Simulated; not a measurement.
# 128-atom supercell of zincblende BAs

Wanted: energy, pressure and frontier levels of the defect-free cell (PBEsol, HSE06 and r²SCAN).

Program: an electronic-structure code, PAW, plane waves. These are calculated values, not measurements.

**The experiment to reproduce.**

“Basic Physical Properties of Cubic Boron Arsenide”, 2019, arxiv:1911.11281 reports, for a bulk crystal of B64As64 at 300 K: band gap 1.82 eV (indirect).

The results are compared with them further down.

### 1 The starting cell

128 atoms (64 B, 64 As); a = 13.486 Å, b = 13.486 Å, c = 13.486 Å, α = 60.00°, β = 60.00°, γ = 60.00°.

Steps to follow: (2) PBEsol cell relaxation at the single k point (½, ½, ½), on 1 × NVIDIA GB300 Max-Q with 8 threads of Arm Neoverse-V2; (3) HSE06 single point at the Γ point alone, on 1 × NVIDIA GB300 Max-Q with 8 threads of Arm Neoverse-V2; (4) r²SCAN single point at the Γ point alone, on 1 × NVIDIA GB300 Max-Q with 8 threads of Arm Neoverse-V2.

### 2 Relaxing cell and atoms with PBEsol

The input, in.yaml:

```yaml
crystal:
  lattice:
    - [0.000000, 9.535764, 9.535764]
    - [9.535764, 0.000000, 9.535764]
    - [9.535764, 9.535764, 0.000000]
  atoms:
    - { symbol: B, position: [0.000000, 0.000000, 0.000000] }
    - { symbol: B, position: [0.500000, 0.000000, 0.000000] }
    - { symbol: B, position: [0.000000, 0.500000, 0.000000] }
    - { symbol: B, position: [0.000000, 0.000000, 0.500000] }
    - { symbol: B, position: [0.250000, 0.250000, 0.250000] }
    - { symbol: B, position: [0.500000, 0.500000, 0.000000] }
    - { symbol: B, position: [0.500000, 0.000000, 0.500000] }
    - { symbol: B, position: [0.750000, 0.250000, 0.250000] }
    - { symbol: B, position: [0.000000, 0.500000, 0.500000] }
    - { symbol: B, position: [0.250000, 0.750000, 0.250000] }
    - { symbol: B, position: [0.250000, 0.250000, 0.750000] }
    - { symbol: B, position: [0.500000, 0.500000, 0.500000] }
    - { symbol: B, position: [0.750000, 0.750000, 0.250000] }
    - { symbol: B, position: [0.750000, 0.250000, 0.750000] }
    - { symbol: B, position: [0.250000, 0.750000, 0.750000] }
    - { symbol: B, position: [0.750000, 0.750000, 0.750000] }
    - { symbol: B, position: [0.000000, 0.000000, 0.250000] }
    - { symbol: B, position: [0.250000, 0.250000, 0.000000] }
    - { symbol: B, position: [0.500000, 0.000000, 0.250000] }
    - { symbol: B, position: [0.750000, 0.250000, 0.000000] }
    - { symbol: B, position: [0.000000, 0.500000, 0.250000] }
    - { symbol: B, position: [0.250000, 0.750000, 0.000000] }
    - { symbol: B, position: [0.000000, 0.000000, 0.750000] }
    - { symbol: B, position: [0.250000, 0.250000, 0.500000] }
    - { symbol: B, position: [0.500000, 0.500000, 0.250000] }
    - { symbol: B, position: [0.750000, 0.750000, 0.000000] }
    - { symbol: B, position: [0.500000, 0.000000, 0.750000] }
    - { symbol: B, position: [0.750000, 0.250000, 0.500000] }
    - { symbol: B, position: [0.000000, 0.500000, 0.750000] }
    - { symbol: B, position: [0.250000, 0.750000, 0.500000] }
    - { symbol: B, position: [0.500000, 0.500000, 0.750000] }
    - { symbol: B, position: [0.750000, 0.750000, 0.500000] }
    - { symbol: B, position: [0.000000, 0.250000, 0.000000] }
    - { symbol: B, position: [0.250000, 0.000000, 0.250000] }
    - { symbol: B, position: [0.500000, 0.250000, 0.000000] }
    - { symbol: B, position: [0.750000, 0.000000, 0.250000] }
    - { symbol: B, position: [0.000000, 0.750000, 0.000000] }
    - { symbol: B, position: [0.000000, 0.250000, 0.500000] }
    - { symbol: B, position: [0.250000, 0.500000, 0.250000] }
    - { symbol: B, position: [0.500000, 0.750000, 0.000000] }
    - { symbol: B, position: [0.250000, 0.000000, 0.750000] }
    - { symbol: B, position: [0.500000, 0.250000, 0.500000] }
    - { symbol: B, position: [0.750000, 0.500000, 0.250000] }
    - { symbol: B, position: [0.750000, 0.000000, 0.750000] }
    - { symbol: B, position: [0.000000, 0.750000, 0.500000] }
    - { symbol: B, position: [0.250000, 0.500000, 0.750000] }
    - { symbol: B, position: [0.500000, 0.750000, 0.500000] }
    - { symbol: B, position: [0.750000, 0.500000, 0.750000] }
    - { symbol: B, position: [0.250000, 0.000000, 0.000000] }
    - { symbol: B, position: [0.750000, 0.000000, 0.000000] }
    - { symbol: B, position: [0.000000, 0.250000, 0.250000] }
    - { symbol: B, position: [0.250000, 0.500000, 0.000000] }
    - { symbol: B, position: [0.250000, 0.000000, 0.500000] }
    - { symbol: B, position: [0.500000, 0.250000, 0.250000] }
    - { symbol: B, position: [0.750000, 0.500000, 0.000000] }
    - { symbol: B, position: [0.750000, 0.000000, 0.500000] }
    - { symbol: B, position: [0.000000, 0.750000, 0.250000] }
    - { symbol: B, position: [0.000000, 0.250000, 0.750000] }
    - { symbol: B, position: [0.250000, 0.500000, 0.500000] }
    - { symbol: B, position: [0.500000, 0.750000, 0.250000] }
    - { symbol: B, position: [0.500000, 0.250000, 0.750000] }
    - { symbol: B, position: [0.750000, 0.500000, 0.500000] }
    - { symbol: B, position: [0.000000, 0.750000, 0.750000] }
    - { symbol: B, position: [0.500000, 0.750000, 0.750000] }
    - { symbol: As, position: [0.062500, 0.062500, 0.062500] }
    - { symbol: As, position: [0.562500, 0.062500, 0.062500] }
    - { symbol: As, position: [0.062500, 0.562500, 0.062500] }
    - { symbol: As, position: [0.062500, 0.062500, 0.562500] }
    - { symbol: As, position: [0.312500, 0.312500, 0.312500] }
    - { symbol: As, position: [0.562500, 0.562500, 0.062500] }
    - { symbol: As, position: [0.562500, 0.062500, 0.562500] }
    - { symbol: As, position: [0.812500, 0.312500, 0.312500] }
    - { symbol: As, position: [0.062500, 0.562500, 0.562500] }
    - { symbol: As, position: [0.312500, 0.812500, 0.312500] }
    - { symbol: As, position: [0.312500, 0.312500, 0.812500] }
    - { symbol: As, position: [0.562500, 0.562500, 0.562500] }
    - { symbol: As, position: [0.812500, 0.812500, 0.312500] }
    - { symbol: As, position: [0.812500, 0.312500, 0.812500] }
    - { symbol: As, position: [0.312500, 0.812500, 0.812500] }
    - { symbol: As, position: [0.812500, 0.812500, 0.812500] }
    - { symbol: As, position: [0.062500, 0.062500, 0.312500] }
    - { symbol: As, position: [0.312500, 0.312500, 0.062500] }
    - { symbol: As, position: [0.562500, 0.062500, 0.312500] }
    - { symbol: As, position: [0.812500, 0.312500, 0.062500] }
    - { symbol: As, position: [0.062500, 0.562500, 0.312500] }
    - { symbol: As, position: [0.312500, 0.812500, 0.062500] }
    - { symbol: As, position: [0.062500, 0.062500, 0.812500] }
    - { symbol: As, position: [0.312500, 0.312500, 0.562500] }
    - { symbol: As, position: [0.562500, 0.562500, 0.312500] }
    - { symbol: As, position: [0.812500, 0.812500, 0.062500] }
    - { symbol: As, position: [0.562500, 0.062500, 0.812500] }
    - { symbol: As, position: [0.812500, 0.312500, 0.562500] }
    - { symbol: As, position: [0.062500, 0.562500, 0.812500] }
    - { symbol: As, position: [0.312500, 0.812500, 0.562500] }
    - { symbol: As, position: [0.562500, 0.562500, 0.812500] }
    - { symbol: As, position: [0.812500, 0.812500, 0.562500] }
    - { symbol: As, position: [0.062500, 0.312500, 0.062500] }
    - { symbol: As, position: [0.312500, 0.062500, 0.312500] }
    - { symbol: As, position: [0.562500, 0.312500, 0.062500] }
    - { symbol: As, position: [0.812500, 0.062500, 0.312500] }
    - { symbol: As, position: [0.062500, 0.812500, 0.062500] }
    - { symbol: As, position: [0.062500, 0.312500, 0.562500] }
    - { symbol: As, position: [0.312500, 0.562500, 0.312500] }
    - { symbol: As, position: [0.562500, 0.812500, 0.062500] }
    - { symbol: As, position: [0.312500, 0.062500, 0.812500] }
    - { symbol: As, position: [0.562500, 0.312500, 0.562500] }
    - { symbol: As, position: [0.812500, 0.562500, 0.312500] }
    - { symbol: As, position: [0.812500, 0.062500, 0.812500] }
    - { symbol: As, position: [0.062500, 0.812500, 0.562500] }
    - { symbol: As, position: [0.312500, 0.562500, 0.812500] }
    - { symbol: As, position: [0.562500, 0.812500, 0.562500] }
    - { symbol: As, position: [0.812500, 0.562500, 0.812500] }
    - { symbol: As, position: [0.312500, 0.062500, 0.062500] }
    - { symbol: As, position: [0.812500, 0.062500, 0.062500] }
    - { symbol: As, position: [0.062500, 0.312500, 0.312500] }
    - { symbol: As, position: [0.312500, 0.562500, 0.062500] }
    - { symbol: As, position: [0.312500, 0.062500, 0.562500] }
    - { symbol: As, position: [0.562500, 0.312500, 0.312500] }
    - { symbol: As, position: [0.812500, 0.562500, 0.062500] }
    - { symbol: As, position: [0.812500, 0.062500, 0.562500] }
    - { symbol: As, position: [0.062500, 0.812500, 0.312500] }
    - { symbol: As, position: [0.062500, 0.312500, 0.812500] }
    - { symbol: As, position: [0.312500, 0.562500, 0.562500] }
    - { symbol: As, position: [0.562500, 0.812500, 0.312500] }
    - { symbol: As, position: [0.562500, 0.312500, 0.812500] }
    - { symbol: As, position: [0.812500, 0.562500, 0.562500] }
    - { symbol: As, position: [0.062500, 0.812500, 0.812500] }
    - { symbol: As, position: [0.562500, 0.812500, 0.812500] }
kpoints:
  mp_grid: { grid: [1, 1, 1], shift: [0.5, 0.5, 0.5] }
hamiltonian:
  xc: pbesol
scf:
  occupations: { method: fermi_dirac, width: 0.01 }
relax:
  f_tol: 0.03
  max_steps: 80
  escape_saddle: false
  adjacent_minimum: "off"
  cell: { fix: [shape] }
output:
  forces: true
  eigenvalues: true
  populations: true
```

Started as:

```sh
$ dft run in.yaml --threads 8 --pin off --max-ram 118750MiB --runs-dir r --events-out ev --progress --plain --backend cuda --devices 0,
```

Standard output:

```text
Pseudopotentials: kind: paw
Functional definition: PBEsol
  exchange = pbesol_x
  correlation = pbesol_c
Crystal: 128 atoms, lattice volume = 1734.189 Å³
Basis set: ecut = 420 eV, 33823 PW (Γ), exchange–correlation on 192×192×192 points (8 copies of the dense FFT grid, shifted against one another)
Bands: 704, of which v1, the nominal top of the filled ones, is band 576 counted from 1 (575 counted from 0)
Symmetry: 384 space group operations
k-points: 1
Non-local potential: B, projectors of the file, l = 0: 2, l = 1: 2, l = 2: 1
Non-local potential: As, projectors of the file, l = 0: 2, l = 1: 2, l = 2: 3, l = 3: 1
PAW form: soft (Blöchl's): semilocal exchange-correlation on the pseudo side does not see the compensation charge
PAW frozen core: B, regenerated for the run's functional, and the local potential with it (the file was generated under x = pbe(κ = 0.804, μ = 0.2195149727645171), c = pbe(β = 0.06672455060314922))
PAW frozen core: As, regenerated for the run's functional, and the local potential with it (the file was generated under x = pbe(κ = 0.804, μ = 0.2195149727645171), c = pbe(β = 0.06672455060314922))
PAW one-centre angular grid: B, 110 points (default); XC on 64 Gauss nodes
PAW one-centre angular grid: As, 590 points (default); XC on 64 Gauss nodes
Initial density: superposition of atomic densities (neutral atoms: chi_scale 0, normalization atom), corrected by the library's trained network
Initial wavefunctions: pseudopotential atomic-orbital guess
Functional: x = pbesol(κ = 0.804, μ = 0.12345679012345678), c = pbesol(β = 0.046)
SCF iter   1: F=—  HF=-317809.243662 eV  |F-HF|=—  |Δ(HF+E_count)|=         —  Δρ=5.69e-3  dr2=6.35e-1  ethr=1.77e-3  ⟨swp⟩=6.0  Hψ=2470  notcnv=0  defer=50
preconditioner: auto → Resta (q_TF=auto, 2.548 Å⁻¹)  ε∞=4.7  [insulator: Δε(μ)=1.953 eV  Ē_g=10.491 eV  σ=0.010 eV  W_gap=1.00  n_scr=530 (ndim 8)  ℏωp=20.2 eV  f_vac=0.000  D(μ)=0.00/eV (n_scr^D=0)  ε∞_Penn≈4.7]
SCF iter   2: F=—  HF=-317809.064119 eV  |F-HF|=—  |Δ(HF+E_count)|=   1.80e-1  Δρ=2.59e-3  dr2=1.21e-1  ethr=5.51e-5  ⟨swp⟩=2.0  Hψ=934  notcnv=0  defer=122
SCF iter   3: F=—  HF=-317809.036063 eV  |F-HF|=—  |Δ(HF+E_count)|=   2.81e-2  Δρ=5.87e-4  dr2=5.84e-3  ethr=1.05e-5  ⟨swp⟩=2.0  Hψ=844  notcnv=0  defer=122
SCF iter   4: F=—  HF=-317809.037985 eV  |F-HF|=—  |Δ(HF+E_count)|=   1.92e-3  Δρ=8.76e-5  dr2=1.31e-4  ethr=5.07e-7  ⟨swp⟩=2.0  Hψ=774  notcnv=0  defer=122
SCF iter   5: F=—  HF=-317809.036603 eV  |F-HF|=—  |Δ(HF+E_count)|=   1.38e-3  Δρ=3.32e-5  dr2=2.55e-5  ethr=1.14e-8  ⟨swp⟩=2.0  Hψ=1158  notcnv=0  defer=122
SCF iter   6: F=—  HF=-317809.036555 eV  |F-HF|=—  |Δ(HF+E_count)|=   4.80e-5  Δρ=9.07e-6  dr2=1.24e-6  ethr=2.21e-9  ⟨swp⟩=2.0  Hψ=1158  notcnv=0  defer=122
SCF iter   7: F=-317809.036640 eV  HF=-317809.036640 eV  |F-HF|=4.23e-8  |Δ(HF+E_count)|=   8.45e-5  Δρ=1.96e-6  dr2=3.76e-8  ethr=8.68e-12  ⟨swp⟩=9.0  Hψ=3025  notcnv=0
SCF 1 converged in 7 iterations: F = -317809.036640 eV  dr2 = 3.76e-8
relax step   1: F+E_penalty+E_count = -317809.03663980 eV  Δ(F+E_penalty+E_count) = +0.000e0 eV  max|allowed force component| = 3.136e-2 eV/Å  Δτ_max = 0.0000 Å  P = -0.023 GPa  Ω = 1734.189 Å³  fix = [alpha, beta, gamma, b/a, c/a]  reactions: alpha +1.241, beta +1.241, gamma +1.241 GPa/rad  (7 SCF iters, dr2 threshold 1.00e-7 eV, accepted)
Crystal: 128 atoms, lattice volume = 1733.964 Å³
Initial density: handed on by an earlier stage of this run
Initial wavefunctions: those handed on with the density
iter 1 solved again at ethr=1.57e-8 eV; its pass at ethr=3.10e-3 eV (dr2=1.81e-4 eV) is discarded
SCF iter   1: F=—  HF=-317809.041930 eV  |F-HF|=—  |Δ(HF+E_count)|=         —  Δρ=1.36e-4  dr2=2.04e-4  ethr=1.57e-8  ⟨swp⟩=3.0  Hψ=2418  notcnv=0
preconditioner: auto → Resta (q_TF=auto, 2.549 Å⁻¹)  ε∞=4.7  [insulator: Δε(μ)=1.973 eV  Ē_g=10.492 eV  σ=0.010 eV  W_gap=1.00  n_scr=530 (ndim 8)  ℏωp=20.2 eV  f_vac=0.000  D(μ)=0.00/eV (n_scr^D=0)  ε∞_Penn≈4.7]
SCF iter   2: F=—  HF=-317809.041895 eV  |F-HF|=—  |Δ(HF+E_count)|=   3.48e-5  Δρ=7.56e-5  dr2=6.37e-5  ethr=1.57e-8  ⟨swp⟩=1.0  Hψ=704  notcnv=0
SCF iter   3: F=—  HF=-317809.041964 eV  |F-HF|=—  |Δ(HF+E_count)|=   6.90e-5  Δρ=4.51e-6  dr2=3.10e-7  ethr=5.53e-9  ⟨swp⟩=2.0  Hψ=944  notcnv=0
SCF iter   4: F=—  HF=-317809.041964 eV  |F-HF|=—  |Δ(HF+E_count)|=   7.56e-8  Δρ=1.91e-6  dr2=6.30e-8  ethr=5.33e-12  ⟨swp⟩=5.0  Hψ=2422  notcnv=0
SCF iter   5: F=-317809.041964 eV  HF=-317809.041964 eV  |F-HF|=1.04e-8  |Δ(HF+E_count)|=   1.68e-8  Δρ=8.73e-7  dr2=1.16e-8  ethr=5.33e-12  ⟨swp⟩=3.0  Hψ=1860  notcnv=0
SCF 2 converged in 5 iterations: F = -317809.041964 eV  dr2 = 1.16e-8
relax step   2: F+E_penalty+E_count = -317809.04196424 eV  Δ(F+E_penalty+E_count) = -5.324e-3 eV  max|allowed force component| = 1.162e-2 eV/Å  Δτ_max = 0.0011 Å  P = -0.006 GPa  Ω = 1733.964 Å³  energy of the carried Pulay correction = +1.338e-4 eV  fix = [alpha, beta, gamma, b/a, c/a]  reactions: alpha +1.286, beta +1.286, gamma +1.286 GPa/rad  (5 SCF iters, dr2 threshold 6.15e-8 eV, accepted) [...]
Initial wavefunctions: pseudopotential atomic-orbital guess (no wavefunctions were taken with the density)
iter 1 solved again at ethr=4.22e-9 eV; its pass at ethr=3.10e-3 eV (dr2=4.87e-5 eV) is discarded
SCF iter   1: F=—  HF=-317809.041880 eV  |F-HF|=—  |Δ(HF+E_count)|=         —  Δρ=8.57e-7  dr2=1.10e-8  ethr=4.22e-9  ⟨swp⟩=4.0  Hψ=4802  notcnv=0
preconditioner: auto → Resta (q_TF=auto, 2.549 Å⁻¹)  ε∞=4.7  [insulator: Δε(μ)=1.972 eV  Ē_g=10.492 eV  σ=0.010 eV  W_gap=1.00  n_scr=530 (ndim 8)  ℏωp=20.2 eV  f_vac=0.000  D(μ)=0.00/eV (n_scr^D=0)  ε∞_Penn≈4.7]
SCF iter   2: F=—  HF=-317809.041964 eV  |F-HF|=—  |Δ(HF+E_count)|=   8.39e-5  Δρ=5.77e-7  dr2=6.25e-9  ethr=1.00e-12  ⟨swp⟩=2.0  Hψ=1280  notcnv=0
SCF iter   3: F=—  HF=-317809.041964 eV  |F-HF|=—  |Δ(HF+E_count)|=   1.11e-9  Δρ=3.29e-7  dr2=2.04e-9  ethr=1.00e-12  ⟨swp⟩=1.0  Hψ=704  notcnv=0
SCF iter   4: F=-317809.041964 eV  HF=-317809.041964 eV  |F-HF|=1.75e-10  |Δ(HF+E_count)|=  8.73e-10  Δρ=5.74e-8  dr2=6.77e-11  ethr=1.00e-12  ⟨swp⟩=3.0  Hψ=1668  notcnv=0
SCF 3 converged in 4 iterations: F = -317809.041964 eV  dr2 = 6.77e-11
relax step   3: F+E_penalty+E_count = -317809.04196425 eV  Δ(F+E_penalty+E_count) = -7.742e-9 eV  max|allowed force component| = 1.162e-2 eV/Å  Δτ_max = 0.0000 Å  P = -0.006 GPa  Ω = 1733.964 Å³  fix = [alpha, beta, gamma, b/a, c/a]  reactions: alpha +1.286, beta +1.286, gamma +1.286 GPa/rad  stress off target by 5.97e-3 GPa on what of the cell is left free  SCF on the basis re-selected at this ce [...]
SCF converged after 4 iterations
Free energy (F): -317809.041964 eV
Harris-Foulkes:  -317809.041964 eV  (|F-HF|=1.75e-10)
Internal energy: -317809.041964 eV  (E = F + TS)
E sigma→0 (E₀):  -317809.041964 eV
Fermi energy:    11.661400 eV
--- Per-component energies (eV) ---
  E_band       = -13488.646984
  E_kinetic    = 9734.306268
  E_local      = -108238.683703  (includes V_loc(G=0)·N_el)
  E_nonlocal   = -41951.213252
  E_hartree    = 60019.816155
  E_xc         = -7089.096340
  E_vxc        = -7526.237019  (∫ρ·V_xc dr)
  E_paw        = -119681.367682  (= ΣΔE_a)
  E_vpaw       = 14453.548173  (= ΣTr[D̂ρ^β])
  E_aug_tail   = 0.000456  (compensation charges beyond the density's cutoff)
  E_ewald      = -110665.596802
  E_core_change = 62.792935  (= ΣΔE_core)
  E_smearing   = -0.000000  (= −TS)
  E_closure    = 0.000000  (closes the sum)
  Σ components = -317809.041964   (vs F -317809.041964, Δ=0.00e0)
--- Forces (eV/Å), atoms counted from 1 ---
  atom   1  B     -0.01162335    -0.01162335    -0.01162335
  atom   2  B     -0.01162335    -0.01162335    -0.01162335
  atom   3  B     -0.01162335    -0.01162335    -0.01162335
  atom   4  B     -0.01162335    -0.01162335    -0.01162335
  atom   5  B     -0.01162335    -0.01162335    -0.01162335
  atom   6  B     -0.01162335    -0.01162335    -0.01162335
  atom   7  B     -0.01162335    -0.01162335    -0.01162335
  atom   8  B     -0.01162335    -0.01162335    -0.01162335
[... 120 atoms left out ...]
  max |Σ_I F_I| component: 7.80e-7 eV/Å
--- Stress (GPa, compression-positive) ---
       -0.005972      -1.484482      -1.484482
       -1.484482      -0.005972      -1.484482
       -1.484482      -1.484482      -0.005972
  P = ⅓ Tr σ = -0.0060 GPa (-0.060 kbar)
--- Band table (eV) ---
  k-point 0: bands = [... 564 lower levels ..., "9.4948", "9.4948", "9.9136", "9.9136", "9.9136", "9.9136", "9.9136", "9.9136", "10.6772", "10.6772", "10.6772", "10.6772", "12.6497", "12.6497", "12.6497", "12.6497", "12.6497", "12.6497", "13.0786", "13.0786", "13.0786", "13.0786", "13.0786", "13.0786", ... 116 higher levels ...]
--- Relaxed structure (2 steps of the walk, 2 accepted, 1 SCFs on fresh bases) ---
  F+E_penalty+E_count = -317809.04196425 eV   max|allowed force component| = 1.162e-2 eV/Å   (the final SCF, on the basis selected at the relaxed cell)
  cell:  # Å, volume = 1733.9640 Å³
    - [-2.4124427543361855e-21, 9.535351216162148, 9.535351216162148]
    - [9.535351216162148, 1.3510650297437533e-21, 9.535351216162148]
    - [9.535351216162148, 9.535351216162148, -1.6553007662471495e-20]
  atoms:
    - { symbol: B, position: [-3.28675840569641e-5, -3.2867584056964056e-5, -3.286758405696406e-5] }
    - { symbol: B, position: [0.49996713241594315, -3.2867584056989196e-5, -3.286758405696144e-5] }
[... 126 atoms left out; the next input holds them all, rounded ...]
--- Löwdin populations: 128 sites ---
  site symbol       q [e]
     0      B      3.5816
     1      B      3.5816
[... 126 atoms left out ...]
  spilling = 0.002014 (of n_electrons = 1152.000000)
```

Run time: 5.9 s. Hardware: 1 × NVIDIA GB300 Max-Q with 8 threads of Arm Neoverse-V2, shared host; peak host memory 2.5 GiB.

The walk (solves on a freshly chosen basis count as rows, and their energies jump a little):

| accepted step | energy change (eV) | largest force component (eV/Å) | SCF cycles | pressure (GPa) |
| --- | --- | --- | --- | --- |
| 1 | 0.000 | 0.031 | 7 | -0.02 |
| 2 | -0.005 | 0.012 | 5 | -0.01 |
| 3 | -0.005 | 0.012 | 4 | -0.01 |

|  | before | after | change |
| --- | --- | --- | --- |
| a (Å) | 13.486 | 13.485 | -0.00 % |
| b (Å) | 13.486 | 13.485 | -0.00 % |
| c (Å) | 13.486 | 13.485 | -0.00 % |
| volume (Å³/atom) | 13.548 | 13.547 | -0.01 % |

Bonds in the relaxed cell, counted within a distance cut:

| pair | count | mean (Å) | spread (Å) | least | most |
| --- | --- | --- | --- | --- | --- |
| As–B | 256 | 2.064 | 0.001 | 2.064 | 2.067 |

Top filled level 10.677 eV, lowest empty level 12.650 eV: 1.97 eV apart at the single k point (½, ½, ½).

[end of part 1 of 2]
